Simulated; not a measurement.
**Hf2N: energy landscapes**

This session takes Hf2N and sets out to slide the crystal rigidly across a (1 0 0) plane and open the crystal across a (1 0 0) plane.

Method: DFT PBEsol, scalar-relativistic, plane waves, PAW.

2 further runs of the same task are left out: 2 set aside as unsound or not needed.

### 1 The system as given

The structure is tetragonal, space group P4_2/mnm (No. 136). Conventional cell: a = 5.296 Å, b = 5.296 Å, c = 3.227 Å, α = 90.00°, β = 90.00°, γ = 90.00°. Hf (site symmetry m2m) has 3 N at 2.21 to 2.22 Å as nearest neighbours. N (site symmetry mmm) has 6 Hf at 2.21 to 2.22 Å as nearest neighbours.

Coordinates:

```cif
data_structure
_symmetry_space_group_name_H-M 'P 1'
_symmetry_Int_Tables_number 1
_cell_length_a 5.2955
_cell_length_b 3.2274
_cell_length_c 10.5911
_cell_angle_alpha 90.000
_cell_angle_beta 90.000
_cell_angle_gamma 90.000
_cell_volume 181.01
loop_
_atom_site_label
_atom_site_type_symbol
_atom_site_fract_x
_atom_site_fract_y
_atom_site_fract_z
_atom_site_occupancy
Hf1 Hf 0.70454 0.00000 0.14773 1
Hf2 Hf 0.70454 0.00000 0.64773 1
Hf3 Hf 0.29546 0.00000 0.35227 1
Hf4 Hf 0.29546 0.00000 0.85227 1
Hf5 Hf 0.79546 0.50000 0.39773 1
Hf6 Hf 0.79546 0.50000 0.89773 1
Hf7 Hf 0.20454 0.50000 0.10227 1
Hf8 Hf 0.20454 0.50000 0.60227 1
N1 N 0.00000 0.00000 0.00000 1
N2 N 0.00000 0.00000 0.50000 1
N3 N 0.50000 0.50000 0.25000 1
N4 N 0.50000 0.50000 0.75000 1
```

It goes back to an entry of the Materials Project, which need not be the stable form.

It is built from the cell relaxed beforehand with the same method (15.08 Å³/atom).

### 2 The reference: the undisturbed cell on the scan's mesh

Contents of input.yaml:

```yaml
crystal:
  lattice:
    - [0.0, -5.2955389246, 0.0]
    - [0.0, 0.0, -3.2274489833]
    - [10.5910778492, 0.0, 0.0]
  atoms:
    - { symbol: Hf, position: [0.7045366981, 0.0, 0.147731651] }
    - { symbol: Hf, position: [0.7045366981, 0.0, 0.647731651] }
    - { symbol: Hf, position: [0.2954633019, 1.0, 0.352268349] }
    - { symbol: Hf, position: [0.2954633019, 1.0, 0.852268349] }
    - { symbol: Hf, position: [0.7954633019, 0.5, 0.397731651] }
    - { symbol: Hf, position: [0.7954633019, 0.5, 0.897731651] }
    - { symbol: Hf, position: [0.2045366981, 0.5, 0.102268349] }
    - { symbol: Hf, position: [0.2045366981, 0.5, 0.602268349] }
    - { symbol: "N", position: [1.0, 0.0, 0.0] }
    - { symbol: "N", position: [1.0, 0.0, 0.5] }
    - { symbol: "N", position: [0.5, 0.5, 0.25] }
    - { symbol: "N", position: [0.5, 0.5, 0.75] }
basis:
  ecutwfc: 420
kpoints:
  mp_grid: { grid: [9, 14, 5] }
hamiltonian:
  xc: pbesol
scf:
  occupations: { method: gaussian, width: 0.15 }
output:
  forces: true
  stress: true
  eigenvalues: true
```

On the command line:

```bash
dft run input.yaml --threads 2 --pin off --max-ram 5120MiB --backend cpu --events-out ev --progress --plain --runs-dir out
```

What it wrote, shortened:

```text
Warning: RAYON_NUM_THREADS=2 ignored (pool sized by the plan → 2); use --threads N
[...]
Pseudopotentials: kind: paw
Pseudopotential: Hf, paw, valence charge 26, recommended cutoff 420 eV (normal), Hf.paw
Pseudopotential: N, paw, valence charge 5, recommended cutoff 420 eV (normal), N.paw
Functional definition: PBEsol
[...]
Crystal: 12 atoms, lattice volume = 181.013 Å³
Basis set: ecut = 420 eV, 3557 PW (Γ), exchange–correlation on 72×48×144 points (8 copies of the dense FFT grid, shifted against one another)
Bands: 137, of which v1, the nominal top of the filled ones, is band 114 counted from 1 (113 counted from 0)
Symmetry: 16 space group operations
Space group: P42/mnm (ITA 136), of the structure as read, at distance tolerance 5.7e-5 Å
k-points: 120 of 630
[...]
SCF iter   1: F=—  HF=-126314.214433 eV  |F-HF|=—  |Δ(HF+E_count)|=         —  Δρ=6.52e-3  dr2=3.69e-2  ethr=1.77e-3  ⟨swp⟩=4.7  Hψ=47583  notcnv=0  defer=242
[...]
SCF iter   8: F=-126314.210672 eV  HF=-126314.210672 eV  |F-HF|=2.51e-8  |Δ(HF+E_count)|=   9.19e-8  Δρ=3.60e-6  dr2=3.15e-8  ethr=4.39e-11  ⟨swp⟩=9.9  Hψ=77360  notcnv=0
[...]
SCF converged after 8 iterations
Free energy (F): -126314.210672 eV
[...]
E sigma→0 (E₀):  -126314.182905 eV
Entropy (-TS):   -0.055534 eV (-4.628 meV/atom)
Fermi energy:    21.188158 eV
[...]
--- Forces (eV/Å), atoms counted from 1 ---
  atom   1  Hf    -0.00717165    -0.00830502     0.00000000
  atom   2  Hf    -0.00717165    -0.00830502     0.00000000
  atom   3  Hf     0.00717165     0.00830502     0.00000000
  atom   4  Hf     0.00717165     0.00830502     0.00000000
  atom   5  Hf    -0.00717165     0.00830502    -0.00000000
  atom   6  Hf    -0.00717165     0.00830502     0.00000000
  atom   7  Hf     0.00717165    -0.00830502    -0.00000000
  atom   8  Hf     0.00717165    -0.00830502    -0.00000000
[...]
--- Stress (GPa, compression-positive) ---
       -0.003883       0.000000       0.000000
        0.000000       0.006927       0.000000
        0.000000       0.000000      -0.021942
  P = ⅓ Tr σ = -0.0063 GPa (-0.063 kbar)
--- Band table (eV; the first three rows and the last of 120) ---
[...]
```

It took 42 s on 2 threads of Intel Xeon 6975P-C (Granite Rapids), shared host; peak memory 2.1 GiB.

The cell is repeated 2 times, 12 atoms in all. The reference gives a free energy of -126314.2107 eV, pressure -0.01 GPa, largest force 0.011 eV/Å and gap on the mesh none (metal).

### 3 Next: sliding across a plane

The cut lies on the cell's a–b face, a (1 0 0) plane of area 17.09 Å², between layers 1.08 Å apart (N below, Hf above); the cell is 10.6 Å thick. Vector c is tilted by f times 0·a + 1·b (length 3.227 Å) with the atoms' Cartesian places fixed: one unrelaxed fault per cell.

### 4 At f = 0.200

Contents of input.yaml:

```yaml
crystal:
  lattice:
    - [0.0, -5.2955389246, 0.0]
    - [0.0, 0.0, -3.2274489833]
    - [10.5910778492, 0.0, -0.6454897967]
  atoms:
    - { symbol: Hf, position: [0.7045366981, -0.0193163302, 0.096581651] }
    - { symbol: Hf, position: [0.7045366981, -0.1193163302, 0.596581651] }
    - { symbol: Hf, position: [0.2954633019, 0.9397763302, 0.301118349] }
    - { symbol: Hf, position: [0.2954633019, 0.8397763302, 0.801118349] }
    - { symbol: Hf, position: [0.7954633019, 0.4306836698, 0.346581651] }
    - { symbol: Hf, position: [0.7954633019, 0.3306836698, 0.846581651] }
    - { symbol: Hf, position: [0.2045366981, 0.4897763302, 0.051118349] }
    - { symbol: Hf, position: [0.2045366981, 0.3897763302, 0.551118349] }
    - { symbol: "N", position: [1.0, -0.18977, 0.94885] }
    - { symbol: "N", position: [1.0, -0.08977, 0.44885] }
    - { symbol: "N", position: [0.5, 0.46023, 0.19885] }
    - { symbol: "N", position: [0.5, 0.36023, 0.69885] }
basis:
  ecutwfc: 420
kpoints:
  mp_grid: { grid: [9, 14, 5] }
hamiltonian:
  xc: pbesol
scf:
  occupations: { method: gaussian, width: 0.15 }
output:
  forces: true
  stress: true
  eigenvalues: true
```

On the command line:

```bash
dft run input.yaml --threads 2 --pin off --max-ram 5120MiB --backend cpu --events-out ev --progress --plain --runs-dir out
```

What it wrote, shortened:

```text
Warning: RAYON_NUM_THREADS=2 ignored (pool sized by the plan → 2); use --threads N
[...]
[... 4 set-up lines as earlier in the session ...]
[...]
Crystal: 12 atoms, lattice volume = 181.013 Å³
Basis set: ecut = 420 eV, 3553 PW (Γ), exchange–correlation on 72×48×144 points (8 copies of the dense FFT grid, shifted against one another)
Bands: 137, of which v1, the nominal top of the filled ones, is band 114 counted from 1 (113 counted from 0)
Symmetry: 1 space group operations
Space group: P1 (ITA 1), of the structure as read, at distance tolerance 5.7e-5 Å
k-points: 316 of 630 (time reversal used)
[...]
SCF converged after 10 iterations
Free energy (F): -126312.121891 eV
[...]
E sigma→0 (E₀):  -126312.091579 eV
Entropy (-TS):   -0.060623 eV (-5.052 meV/atom)
Fermi energy:    21.194883 eV
[...]
--- Forces (eV/Å), atoms counted from 1 ---
  atom   1  Hf     0.74543635     0.46850015     1.36116380
  atom   2  Hf     0.11639466    -0.03289534     0.03774982
  atom   3  Hf    -0.20384595    -0.08082887     0.13805684
  atom   4  Hf    -0.78976763    -0.20559314    -0.66323006
  atom   5  Hf     0.05201138     0.10350252    -0.06495438
  atom   6  Hf    -1.01035668     0.11310601    -0.47129778
  atom   7  Hf     4.20159281    -3.51712193     4.70835869
  atom   8  Hf     0.04436960    -0.00760800     0.07057529
[...]
--- Stress (GPa, compression-positive) ---
        6.219386      -4.035381       8.657086
       -4.035381       4.264332      -2.283833
        8.657086      -2.283833       3.936685
  P = ⅓ Tr σ = 4.8068 GPa (48.068 kbar)
--- Band table (eV; the first three rows and the last of 316) ---
[...]
```

It took 3.9 min on 2 threads of Intel Xeon 6975P-C (Granite Rapids), shared host; peak memory 4.5 GiB.

### 5 f = 0.400

Contents of input.yaml:

```yaml
crystal:
  lattice:
    - [0.0, -5.2955389246, 0.0]
    - [0.0, 0.0, -3.2274489833]
    - [10.5910778492, 0.0, -1.2909795933]
  atoms:
    - { symbol: Hf, position: [0.7045366981, -0.0386326604, 0.096581651] }
    - { symbol: Hf, position: [0.7045366981, -0.2386326604, 0.596581651] }
    - { symbol: Hf, position: [0.2954633019, 0.8795526604, 0.301118349] }
    - { symbol: Hf, position: [0.2954633019, 0.6795526604, 0.801118349] }
    - { symbol: Hf, position: [0.7954633019, 0.3613673396, 0.346581651] }
    - { symbol: Hf, position: [0.7954633019, 0.1613673396, 0.846581651] }
    - { symbol: Hf, position: [0.2045366981, 0.4795526604, 0.051118349] }
    - { symbol: Hf, position: [0.2045366981, 0.2795526604, 0.551118349] }
    - { symbol: "N", position: [1.0, -0.37954, 0.94885] }
    - { symbol: "N", position: [1.0, -0.17954, 0.44885] }
    - { symbol: "N", position: [0.5, 0.42046, 0.19885] }
    - { symbol: "N", position: [0.5, 0.22046, 0.69885] }
basis:
  ecutwfc: 420
kpoints:
  mp_grid: { grid: [9, 14, 5] }
hamiltonian:
  xc: pbesol
scf:
  occupations: { method: gaussian, width: 0.15 }
output:
  forces: true
  stress: true
  eigenvalues: true
```

On the command line:

```bash
dft run input.yaml --threads 2 --pin off --max-ram 5120MiB --backend cpu --events-out ev --progress --plain --runs-dir out
```

What it wrote, shortened:

```text
Warning: RAYON_NUM_THREADS=2 ignored (pool sized by the plan → 2); use --threads N
[...]
[... 4 set-up lines as earlier in the session ...]
[...]
Crystal: 12 atoms, lattice volume = 181.013 Å³
Basis set: ecut = 420 eV, 3541 PW (Γ), exchange–correlation on 72×48×144 points (8 copies of the dense FFT grid, shifted against one another)
Bands: 137, of which v1, the nominal top of the filled ones, is band 114 counted from 1 (113 counted from 0)
[... 2 set-up lines as earlier in the session ...]
k-points: 316 of 630 (time reversal used)
[...]
SCF converged after 11 iterations
Free energy (F): -126307.503005 eV
[...]
E sigma→0 (E₀):  -126307.472585 eV
Entropy (-TS):   -0.060840 eV (-5.070 meV/atom)
Fermi energy:    21.302332 eV
[...]
--- Forces (eV/Å), atoms counted from 1 ---
  atom   1  Hf     1.91102617     0.43192976     0.59675559
  atom   2  Hf     0.16141331    -0.08741984     0.02976758
  atom   3  Hf    -0.35653334    -0.21586783     0.03982348
  atom   4  Hf    -2.16072447    -0.43220873    -0.47029011
  atom   5  Hf     0.10362912     0.07793624    -0.08846024
  atom   6  Hf    -2.16579575     0.02484496    -0.38145493
  atom   7  Hf    16.50060462   -14.82071696     5.22401668
  atom   8  Hf     0.13549896    -0.04381469     0.00832643
[...]
--- Stress (GPa, compression-positive) ---
       21.467896     -16.963220       6.845502
      -16.963220      17.347051      -3.439975
        6.845502      -3.439975       1.318111
  P = ⅓ Tr σ = 13.3777 GPa (133.777 kbar)
--- Band table (eV; the first three rows and the last of 316) ---
[...]
```

Run time: 4.4 min. Hardware: 2 threads of Intel Xeon 6975P-C (Granite Rapids), shared host; peak memory 4.5 GiB.

### 6 Point f = 0.100

Contents of input.yaml:

```yaml
crystal:
  lattice:
    - [0.0, -5.2955389246, 0.0]
    - [0.0, 0.0, -3.2274489833]
    - [10.5910778492, 0.0, -0.3227448983]
  atoms:
    - { symbol: Hf, position: [0.7045366981, -0.0096581651, 0.096581651] }
    - { symbol: Hf, position: [0.7045366981, -0.0596581651, 0.596581651] }
    - { symbol: Hf, position: [0.2954633019, 0.9698881651, 0.301118349] }
    - { symbol: Hf, position: [0.2954633019, 0.9198881651, 0.801118349] }
    - { symbol: Hf, position: [0.7954633019, 0.4653418349, 0.346581651] }
    - { symbol: Hf, position: [0.7954633019, 0.4153418349, 0.846581651] }
    - { symbol: Hf, position: [0.2045366981, 0.4948881651, 0.051118349] }
    - { symbol: Hf, position: [0.2045366981, 0.4448881651, 0.551118349] }
    - { symbol: "N", position: [1.0, -0.094885, 0.94885] }
    - { symbol: "N", position: [1.0, -0.044885, 0.44885] }
    - { symbol: "N", position: [0.5, 0.480115, 0.19885] }
    - { symbol: "N", position: [0.5, 0.430115, 0.69885] }
basis:
  ecutwfc: 420
kpoints:
  mp_grid: { grid: [9, 14, 5] }
hamiltonian:
  xc: pbesol
scf:
  occupations: { method: gaussian, width: 0.15 }
output:
  forces: true
  stress: true
  eigenvalues: true
```

On the command line:

```bash
dft run input.yaml --threads 2 --pin off --max-ram 5120MiB --backend cpu --events-out ev --progress --plain --runs-dir out
```

What it wrote, shortened:

```text
Warning: RAYON_NUM_THREADS=2 ignored (pool sized by the plan → 2); use --threads N
[...]
[... 4 set-up lines as earlier in the session ...]
[...]
Crystal: 12 atoms, lattice volume = 181.013 Å³
Basis set: ecut = 420 eV, 3559 PW (Γ), exchange–correlation on 72×48×144 points (8 copies of the dense FFT grid, shifted against one another)
Bands: 137, of which v1, the nominal top of the filled ones, is band 114 counted from 1 (113 counted from 0)
[... 2 set-up lines as earlier in the session ...]
k-points: 316 of 630 (time reversal used)
[...]
SCF converged after 9 iterations
Free energy (F): -126313.690695 eV
[...]
E sigma→0 (E₀):  -126313.663402 eV
Entropy (-TS):   -0.054585 eV (-4.549 meV/atom)
Fermi energy:    21.184577 eV
[...]
--- Forces (eV/Å), atoms counted from 1 ---
  atom   1  Hf     0.21100737     0.15419120     0.86807676
  atom   2  Hf     0.03124050    -0.01172473     0.02625245
  atom   3  Hf    -0.04178433    -0.02117592     0.09265284
  atom   4  Hf    -0.22443521    -0.04807718    -0.41083452
  atom   5  Hf     0.00902424     0.03331716    -0.04430863
  atom   6  Hf    -0.25985761     0.02383262    -0.18220134
  atom   7  Hf     0.94772260    -0.75476558     2.25100066
  atom   8  Hf     0.01280520    -0.00578742     0.05692269
[...]
--- Stress (GPa, compression-positive) ---
        1.521231      -0.871681       4.622951
       -0.871681       0.979956      -0.721334
        4.622951      -0.721334       1.258437
  P = ⅓ Tr σ = 1.2532 GPa (12.532 kbar)
--- Band table (eV; the first three rows and the last of 316) ---
[...]
```

It took 3.9 min on 2 threads of Intel Xeon 6975P-C (Granite Rapids), shared host; peak memory 4.5 GiB.

(Continued in part 2 of 2.)
